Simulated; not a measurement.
# Li3Au: a listed cell, distorted in several ways

A set of self-consistent runs on Li3Au under further strains and shifts, swapped elements, distortions that keep the symmetry, to map its energy surface near the listed cell.

Method: DFT PBEsol, scalar-relativistic, plane waves, PAW.

1 further run of the same task is left out (it didn't finish).

## 1. Starting point

The structure is tetragonal, space group I4/mmm (No. 139). The conventional cell has a = 4.052 Å, b = 4.052 Å, c = 7.602 Å, α = 90.00°, β = 90.00°, γ = 90.00°. Li (site symmetry -4m2) has 8 Li at 2.78 to 2.87 Å and 4 Au at 2.78 Å as nearest neighbours. Around Li (site symmetry 4/mmm) lie 8 Li at 2.78 Å and 4 Au at 2.87 Å. Around Au (site symmetry 4/mmm) lie 12 Li at 2.78 to 2.87 Å.

Structure file:

```cif
data_structure
_symmetry_space_group_name_H-M 'I4/mmm'
_symmetry_Int_Tables_number 139
_cell_length_a 4.0521
_cell_length_b 4.0521
_cell_length_c 7.6021
_cell_angle_alpha 90.000
_cell_angle_beta 90.000
_cell_angle_gamma 90.000
_cell_volume 124.82
loop_
_atom_site_label
_atom_site_type_symbol
_atom_site_symmetry_multiplicity
_atom_site_Wyckoff_symbol
_atom_site_fract_x
_atom_site_fract_y
_atom_site_fract_z
_atom_site_occupancy
Li1 Li 4 d 0.00000 0.50000 0.25000 1
Li2 Li 2 b 0.50000 0.50000 0.00000 1
Au1 Au 2 a 0.00000 0.00000 0.00000 1
```

The structure comes from the Materials Project (structure only).

## 2. A distortion that keeps the symmetry

Against the listed cell: strain xx, yy, zz, yz, xz, xy = -1.2, -1.2, -4.2, +0.0, +0.0, +0.0 %.

File input.yaml:

```yaml
crystal:
  lattice:
    - [-2.001192342, 2.001192342, 3.6404006866]
    - [2.001192342, -2.001192342, 3.6404006866]
    - [2.001192342, 2.001192342, -3.6404006866]
  atoms:
    - { symbol: Li, position: [0.75, 0.25, 0.5] }
    - { symbol: Li, position: [0.25, 0.75, 0.5] }
    - { symbol: Li, position: [0.5, 0.5, 0.0] }
    - { symbol: Au, position: [0.0, 0.0, 0.0] }
basis:
  ecutwfc: 420
kpoints:
  mp_grid: { grid: [14, 14, 14] }
hamiltonian:
  xc: pbesol
scf:
  occupations: { method: gaussian, width: 0.1 }
output:
  forces: true
  stress: true
  eigenvalues: true
  populations: true
```

Launch:

```console
dft run input.yaml --threads 1 --pin off --max-ram 1331MiB --backend cpu --events-out ev --progress --plain --runs-dir out
```

Standard output (excerpt; [...] marks lines left out):

```text
Warning: RAYON_NUM_THREADS=1 ignored (pool sized by the plan → 1); use --threads N
[...]
Pseudopotentials: kind: paw
Pseudopotential: Li, paw, valence charge 3, recommended cutoff 420 eV (normal), Li.paw
Pseudopotential: Au, paw, valence charge 19, recommended cutoff 420 eV (normal), Au.paw
Functional definition: PBEsol
[...]
Crystal: 4 atoms, lattice volume = 58.316 Å³
Basis set: ecut = 420 eV, 1129 PW (Γ), exchange–correlation on 64×64×64 points (8 copies of the dense FFT grid, shifted against one another)
Bands: 18, of which v1, the nominal top of the filled ones, is band 14 counted from 1 (13 counted from 0)
Symmetry: 16 space group operations
Space group: I4/mmm (ITA 139), of the structure as read, at distance tolerance 3.9e-5 Å
k-points: 244 of 2744
[...]
SCF iter   1: F=—  HF=-13617.561745 eV  |F-HF|=—  |Δ(HF+E_count)|=         —  Δρ=3.41e-3  dr2=5.91e-3  ethr=1.77e-3  ⟨swp⟩=3.5  Hψ=17800  notcnv=0
[...]
SCF iter   6: F=-13617.558606 eV  HF=-13617.558606 eV  |F-HF|=2.43e-8  |Δ(HF+E_count)|=   4.07e-7  Δρ=9.83e-6  dr2=6.71e-8  ethr=3.57e-10  ⟨swp⟩=3.7  Hψ=18359  notcnv=0
the search or the solves at the SCF's close seem to have found levels that the self-consistency loop had missed (the run counts 1). By its estimate they hold under 1e-12 electrons; where the run keeps them, the occupations were computed again with them
[...]
SCF converged after 6 iterations
Free energy (F): -13617.558606 eV
[...]
E sigma→0 (E₀):  -13617.555671 eV
Entropy (-TS):   -0.005872 eV (-1.468 meV/atom)
Fermi energy:    7.637426 eV
[...]
--- Forces (eV/Å), atoms counted from 1 ---
  atom   1  Li     0.00000000    -0.00000000    -0.00000000
  atom   2  Li    -0.00000000     0.00000000     0.00000000
  atom   3  Li     0.00000000    -0.00000000     0.00000000
  atom   4  Au     0.00000000    -0.00000000     0.00000000
[...]
--- Stress (GPa, compression-positive) ---
        1.240056      -0.000000      -0.000000
       -0.000000       1.240056       0.000000
       -0.000000      -0.000000       1.011151
  P = ⅓ Tr σ = 1.1638 GPa (11.638 kbar)
--- Band table (eV; the first three rows and the last of 244) ---
  k-point 0: bands = ["-98.1616", "-49.5341", "-49.5235", "-49.5235", "-37.8269", "-37.5030", "-37.4734", "1.4503", "2.9105", "3.1537", "3.1537", "3.2629", "3.5454", "10.4998", "11.8129", "11.8129", "12.6764", "13.3689"]
[...]
--- Löwdin populations: 4 sites ---
  site symbol       q [e]
     0     Li      2.7978
     1     Li      2.7978
     2     Li      2.7296
     3     Au     19.2445
  spilling = 0.015368 (of n_electrons = 28.000000)
```

It took 25 s on 1 thread of an x86-64 CPU, shared host; peak memory 0.5 GiB.

Site by site:

| atom | Löwdin electrons |
| --- | --- |
| Li1 | 2.80 |
| Li2 | 2.80 |
| Li3 | 2.73 |
| Au4 | 19.24 |

The Löwdin counts miss 0.43 of the 28 electrons, which the atomic orbitals do not span, so they are no charges.

## 3. Changed: lower_state_search standard, dr2_threshold 1.0e-11

input.yaml: that of step 2 with these lines changed.

```diff
@@ -18,6 +18,7 @@
   occupations: { method: gaussian, width: 0.1 }
+  lower_state_search: standard
+  convergence: { dr2_threshold: 1.0e-11 }
 output:
   forces: true
+  eigenvalues: true
   stress: true
-  eigenvalues: true
-  populations: true
```

Launch:

```console
dft run input.yaml --threads 1 --pin off --max-ram 1331MiB --backend cpu --events-out ev --progress --plain --runs-dir out
```

Standard output (excerpt; [...] marks lines left out):

```text
Warning: RAYON_NUM_THREADS=1 ignored (pool sized by the plan → 1); use --threads N
[...]
[... 4 set-up lines as earlier in the session ...]
[...]
Crystal: 4 atoms, lattice volume = 58.316 Å³
Basis set: ecut = 420 eV, 1129 PW (Γ), exchange–correlation on 64×64×64 points (8 copies of the dense FFT grid, shifted against one another)
Bands: 18, of which v1, the nominal top of the filled ones, is band 14 counted from 1 (13 counted from 0)
[... 2 set-up lines as earlier in the session ...]
k-points: 244 of 2744
[...]
SCF iter   1: F=—  HF=-13617.561745 eV  |F-HF|=—  |Δ(HF+E_count)|=         —  Δρ=3.41e-3  dr2=5.91e-3  ethr=1.77e-3  ⟨swp⟩=3.5  Hψ=17800  notcnv=0
[...]
SCF converged after 10 iterations
Free energy (F): -13617.558606 eV
[...]
E sigma→0 (E₀):  -13617.555671 eV
Entropy (-TS):   -0.005872 eV (-1.468 meV/atom)
Fermi energy:    7.637421 eV
[...]
--- Forces (eV/Å), atoms counted from 1 ---
  atom   1  Li     0.00000000    -0.00000000    -0.00000000
  atom   2  Li    -0.00000000    -0.00000000     0.00000000
  atom   3  Li     0.00000000    -0.00000000    -0.00000000
  atom   4  Au     0.00000000    -0.00000000    -0.00000000
[...]
--- Stress (GPa, compression-positive) ---
        1.239620      -0.000000      -0.000000
       -0.000000       1.239620      -0.000000
       -0.000000      -0.000000       1.011304
  P = ⅓ Tr σ = 1.1635 GPa (11.635 kbar)
--- Band table (eV; the first three rows and the last of 244) ---
  k-point 0: bands = ["-98.1617", "-49.5343", "-49.5236", "-49.5236", "-37.8274", "-37.5026", "-37.4730", "1.4503", "2.9105", "3.1536", "3.1536", "3.2628", "3.5453", "10.4998", "11.8129", "11.8129", "12.6763", "13.3689"]
[...]
```

Run time: 31 s. Hardware: 1 thread of an x86-64 CPU, shared host; peak memory 0.52 GiB.

| run | ending | energy change | pressure (GPa) | gap (eV) | force (eV/Å) | cycles | time |
| --- | --- | --- | --- | --- | --- | --- | --- |
| step 2 | converged | 0 | 1.2 | 0.00 | 0.00 | 6 | 25 s |
| variant | converged | 0.0 meV/atom | 1.2 | 0.00 | 0.00 | 10 | 31 s |

The changed input (search for lower states and convergence setting) leaves the energy the same to the digits printed. Cost: 10 SCF cycles against 6.

## 4. One element swapped, cell strained: Au → Os, first probe

Against the listed cell: Os takes all sites of Au, and lengths are scaled by 1.009 as a first guess of the size; strain xx, yy, zz, yz, xz, xy = -1.8, -1.8, -0.3, +0.0, +0.0, +0.0 %.

File input.yaml:

```yaml
crystal:
  lattice:
    - [-2.0073963625, 2.0073963625, 3.8236145791]
    - [2.0073963625, -2.0073963625, 3.8236145791]
    - [2.0073963625, 2.0073963625, -3.8236145791]
  atoms:
    - { symbol: Li, position: [0.75, 0.25, 0.5] }
    - { symbol: Li, position: [0.25, 0.75, 0.5] }
    - { symbol: Li, position: [0.5, 0.5, 0.0] }
    - { symbol: Os, position: [0.0, 0.0, 0.0] }
basis:
  ecutwfc: 420
kpoints:
  mp_grid: { grid: [6, 6, 6] }
hamiltonian:
  xc: pbesol
scf:
  occupations: { method: gaussian, width: 0.1 }
output:
  forces: true
  stress: true
  eigenvalues: true
```

Launch:

```console
dft run input.yaml --threads 1 --pin off --max-ram 1331MiB --backend cpu --events-out ev --progress --plain --runs-dir out
```

Standard output (excerpt; [...] marks lines left out):

```text
Warning: RAYON_NUM_THREADS=1 ignored (pool sized by the plan → 1); use --threads N
[...]
[... 2 set-up lines as earlier in the session ...]
Pseudopotential: Os, paw, valence charge 16, recommended cutoff 420 eV (normal), Os.paw
[... 1 set-up line as earlier in the session ...]
[...]
Crystal: 4 atoms, lattice volume = 61.631 Å³
Basis set: ecut = 420 eV, 1209 PW (Γ), exchange–correlation on 64×64×64 points (8 copies of the dense FFT grid, shifted against one another)
Bands: 17, of which v1, the nominal top of the filled ones, is band 13 counted from 1 (12 counted from 0)
[... 1 set-up line as earlier in the session ...]
Space group: I4/mmm (ITA 139), of the structure as read, at distance tolerance 4.0e-5 Å
k-points: 30 of 216
[...]
SCF iter   1: F=—  HF=-11857.103524 eV  |F-HF|=—  |Δ(HF+E_count)|=         —  Δρ=1.39e-2  dr2=1.46e-1  ethr=1.77e-3  ⟨swp⟩=3.4  Hψ=2082  notcnv=0
[...]
SCF converged after 8 iterations
Free energy (F): -11857.070214 eV
[...]
E sigma→0 (E₀):  -11857.058334 eV
Entropy (-TS):   -0.023760 eV (-5.940 meV/atom)
Fermi energy:    6.004776 eV
[...]
--- Forces (eV/Å), atoms counted from 1 ---
  atom   1  Li     0.00000000     0.00000000     0.00000000
  atom   2  Li     0.00000000     0.00000000     0.00000000
  atom   3  Li     0.00000000     0.00000000     0.00000000
  atom   4  Os     0.00000000     0.00000000     0.00000000
[...]
--- Stress (GPa, compression-positive) ---
       -8.561661       0.000000       0.000000
        0.000000      -8.561661      -0.000000
        0.000000      -0.000000      -4.528418
  P = ⅓ Tr σ = -7.2172 GPa (-72.172 kbar)
--- Band table (eV; the first three rows and the last of 30) ---
  k-point 0: bands = ["-78.3363", "-38.3146", "-38.1626", "-38.1361", "-37.8137", "-37.8137", "-37.6584", "1.3915", "4.7327", "5.3450", "5.3450", "5.4517", "6.1173", "9.3785", "11.4306", "11.4306", "12.4085"]
[...]
```

Wall time 3.7 s (1 thread of an x86-64 CPU, shared host); peak memory 0.36 GiB.

## 5. One element swapped, cell strained: Au → Os

input.yaml: that of step 4 with these lines changed.

```diff
@@ -13,3 +13,3 @@
 kpoints:
-  mp_grid: { grid: [6, 6, 6] }
+  mp_grid: { grid: [14, 14, 14] }
 hamiltonian:
```

Launch:

```console
dft run input.yaml --threads 1 --pin off --max-ram 1331MiB --backend cpu --events-out ev --progress --plain --runs-dir out
```

Standard output (excerpt; [...] marks lines left out):

```text
Warning: RAYON_NUM_THREADS=1 ignored (pool sized by the plan → 1); use --threads N
[...]
[... 4 set-up lines as earlier in the session ...]
[...]
Crystal: 4 atoms, lattice volume = 61.631 Å³
Basis set: ecut = 420 eV, 1209 PW (Γ), exchange–correlation on 64×64×64 points (8 copies of the dense FFT grid, shifted against one another)
Bands: 17, of which v1, the nominal top of the filled ones, is band 13 counted from 1 (12 counted from 0)
[... 2 set-up lines as earlier in the session ...]
k-points: 244 of 2744
[...]
SCF iter   1: F=—  HF=-11857.065779 eV  |F-HF|=—  |Δ(HF+E_count)|=         —  Δρ=1.47e-2  dr2=1.41e-1  ethr=1.77e-3  ⟨swp⟩=3.4  Hψ=16856  notcnv=0
[...]
SCF converged after 7 iterations
Free energy (F): -11857.036424 eV
[...]
E sigma→0 (E₀):  -11857.019468 eV
Entropy (-TS):   -0.033913 eV (-8.478 meV/atom)
Fermi energy:    5.977971 eV
[...]
--- Forces (eV/Å), atoms counted from 1 ---
  atom   1  Li     0.00000000     0.00000000     0.00000000
  atom   2  Li     0.00000000     0.00000000     0.00000000
  atom   3  Li     0.00000000     0.00000000     0.00000000
  atom   4  Os     0.00000000     0.00000000     0.00000000
[...]
--- Stress (GPa, compression-positive) ---
       -8.162601       0.000000       0.000000
        0.000000      -8.162601       0.000000
        0.000000       0.000000      -4.684737
  P = ⅓ Tr σ = -7.0033 GPa (-70.033 kbar)
--- Band table (eV; the first three rows and the last of 244) ---
  k-point 0: bands = ["-78.3779", "-38.2927", "-38.1554", "-38.1295", "-37.8481", "-37.8481", "-37.7077", "1.3884", "4.7208", "5.3213", "5.3213", "5.4188", "6.0972", "9.3807", "11.4356", "11.4356", "12.3957"]
[...]
```

Wall time 22 s (1 thread of an x86-64 CPU, shared host); peak memory 0.51 GiB.

## 6. A distortion that keeps the symmetry

Against the listed cell: strain xx, yy, zz, yz, xz, xy = +1.8, +1.8, +3.3, +0.0, +0.0, +0.0 %.

File input.yaml:

```yaml
crystal:
  lattice:
    - [-2.0632503147, 2.0632503147, 3.9278757619]
    - [2.0632503147, -2.0632503147, 3.9278757619]
    - [2.0632503147, 2.0632503147, -3.9278757619]
  atoms:
    - { symbol: Li, position: [0.75, 0.25, 0.5] }
    - { symbol: Li, position: [0.25, 0.75, 0.5] }
    - { symbol: Li, position: [0.5, 0.5, 0.0] }
    - { symbol: Au, position: [0.0, 0.0, 0.0] }
basis:
  ecutwfc: 420
kpoints:
  mp_grid: { grid: [14, 14, 14] }
hamiltonian:
  xc: pbesol
scf:
  occupations: { method: gaussian, width: 0.1 }
output:
  forces: true
  stress: true
  eigenvalues: true
```

Launch:

```console
dft run input.yaml --threads 1 --pin off --max-ram 1331MiB --backend cpu --events-out ev --progress --plain --runs-dir out
```

Standard output (excerpt; [...] marks lines left out):

```text
Warning: RAYON_NUM_THREADS=1 ignored (pool sized by the plan → 1); use --threads N
[...]
[... 4 set-up lines as earlier in the session ...]
[...]
Crystal: 4 atoms, lattice volume = 66.884 Å³
Basis set: ecut = 420 eV, 1297 PW (Γ), exchange–correlation on 72×72×72 points (8 copies of the dense FFT grid, shifted against one another)
Bands: 18, of which v1, the nominal top of the filled ones, is band 14 counted from 1 (13 counted from 0)
[... 1 set-up line as earlier in the session ...]
Space group: I4/mmm (ITA 139), of the structure as read, at distance tolerance 4.1e-5 Å
k-points: 244 of 2744
[...]
SCF iter   1: F=—  HF=-13617.487088 eV  |F-HF|=—  |Δ(HF+E_count)|=         —  Δρ=3.08e-3  dr2=5.45e-3  ethr=1.77e-3  ⟨swp⟩=3.5  Hψ=17784  notcnv=0
[...]
SCF converged after 6 iterations
Free energy (F): -13617.484544 eV
[...]
E sigma→0 (E₀):  -13617.481550 eV
Entropy (-TS):   -0.005988 eV (-1.497 meV/atom)
Fermi energy:    6.304283 eV
[...]
--- Forces (eV/Å), atoms counted from 1 ---
  atom   1  Li     0.00000000    -0.00000000     0.00000000
  atom   2  Li     0.00000000     0.00000000     0.00000000
  atom   3  Li     0.00000000     0.00000000    -0.00000000
  atom   4  Au     0.00000000     0.00000000     0.00000000
[...]
--- Stress (GPa, compression-positive) ---
       -3.017353       0.000000       0.000000
        0.000000      -3.017353      -0.000000
        0.000000       0.000000      -3.578501
  P = ⅓ Tr σ = -3.2044 GPa (-32.044 kbar)
--- Band table (eV; the first three rows and the last of 244) ---
  k-point 0: bands = ["-99.2307", "-50.6053", "-50.5929", "-50.5929", "-39.3538", "-39.1201", "-39.0991", "0.5442", "1.9670", "2.1904", "2.1904", "2.2169", "2.4797", "8.4900", "10.2534", "10.2534", "11.1479", "11.4754"]
[...]
```

Run time: 24 s. Hardware: 1 thread of an x86-64 CPU, shared host; peak memory 0.54 GiB.

## 7. A change within the space group

What differs from the listed cell: strain xx, yy, zz, yz, xz, xy = +1.9, +1.9, +4.9, +0.0, +0.0, +0.0 %.

input.yaml: that of step 6 with these lines changed.

```diff
@@ -2,5 +2,5 @@
   lattice:
-    - [-2.0632503147, 2.0632503147, 3.9278757619]
-    - [2.0632503147, -2.0632503147, 3.9278757619]
-    - [2.0632503147, 2.0632503147, -3.9278757619]
+    - [-2.0644456854, 2.0644456854, 3.9871344744]
+    - [2.0644456854, -2.0644456854, 3.9871344744]
+    - [2.0644456854, 2.0644456854, -3.9871344744]
   atoms:
```

Launch:

```console
dft run input.yaml --threads 1 --pin off --max-ram 1331MiB --backend cpu --events-out ev --progress --plain --runs-dir out
```

Standard output (excerpt; [...] marks lines left out):

```text
Warning: RAYON_NUM_THREADS=1 ignored (pool sized by the plan → 1); use --threads N
[...]
[... 4 set-up lines as earlier in the session ...]
[...]
Crystal: 4 atoms, lattice volume = 67.972 Å³
Basis set: ecut = 420 eV, 1329 PW (Γ), exchange–correlation on 72×72×72 points (8 copies of the dense FFT grid, shifted against one another)
Bands: 18, of which v1, the nominal top of the filled ones, is band 14 counted from 1 (13 counted from 0)
[... 2 set-up lines as earlier in the session ...]
k-points: 244 of 2744
[...]
SCF iter   1: F=—  HF=-13617.461513 eV  |F-HF|=—  |Δ(HF+E_count)|=         —  Δρ=3.11e-3  dr2=5.74e-3  ethr=1.77e-3  ⟨swp⟩=3.4  Hψ=17797  notcnv=0
[...]
SCF converged after 6 iterations
Free energy (F): -13617.458957 eV
[...]
E sigma→0 (E₀):  -13617.455929 eV
Entropy (-TS):   -0.006054 eV (-1.514 meV/atom)
Fermi energy:    6.157727 eV
[...]
--- Forces (eV/Å), atoms counted from 1 ---
  atom   1  Li    -0.00000000    -0.00000000     0.00000000
  atom   2  Li    -0.00000000    -0.00000000     0.00000000
  atom   3  Li    -0.00000000     0.00000000     0.00000000
  atom   4  Au     0.00000000     0.00000000     0.00000000
[...]
--- Stress (GPa, compression-positive) ---
       -3.314719      -0.000000      -0.000000
       -0.000000      -3.314719      -0.000000
        0.000000      -0.000000      -4.053862
  P = ⅓ Tr σ = -3.5611 GPa (-35.611 kbar)
--- Band table (eV; the first three rows and the last of 244) ---
  k-point 0: bands = ["-99.3441", "-50.7196", "-50.7064", "-50.7064", "-39.5085", "-39.3084", "-39.2878", "0.4479", "1.8638", "2.0933", "2.0933", "2.0998", "2.3687", "8.1761", "10.1004", "10.1004", "11.0163", "11.2654"]
[...]
```

It took 24 s on 1 thread of an x86-64 CPU, shared host; peak memory 0.54 GiB.

## 8. Summary of results

```
step                                         case  energy (meV/atom)  pressure (GPa)  largest force (eV/Å)  gap on the mesh (eV)
   2         a distortion that keeps the symmetry               +0.0             1.2                  0.00                  0.00
   5  one element swapped, cell strained: Au → Os                n/a            -7.0                  0.00                  0.00
   6         a distortion that keeps the symmetry              +18.5            -3.2                  0.00                  0.00
   7              a change within the space group              +24.9            -3.6                  0.00                  0.00
```

Energies are counted from step 2, with the smearing taken to zero. Other atoms or functionals have another zero of energy (n/a). A gap of 0.00 means none on the mesh at this level.

**Reading.** The distorted cells of the listed formula and level show no gap on the mesh. Spin-orbit coupling is left out for Au, Os.
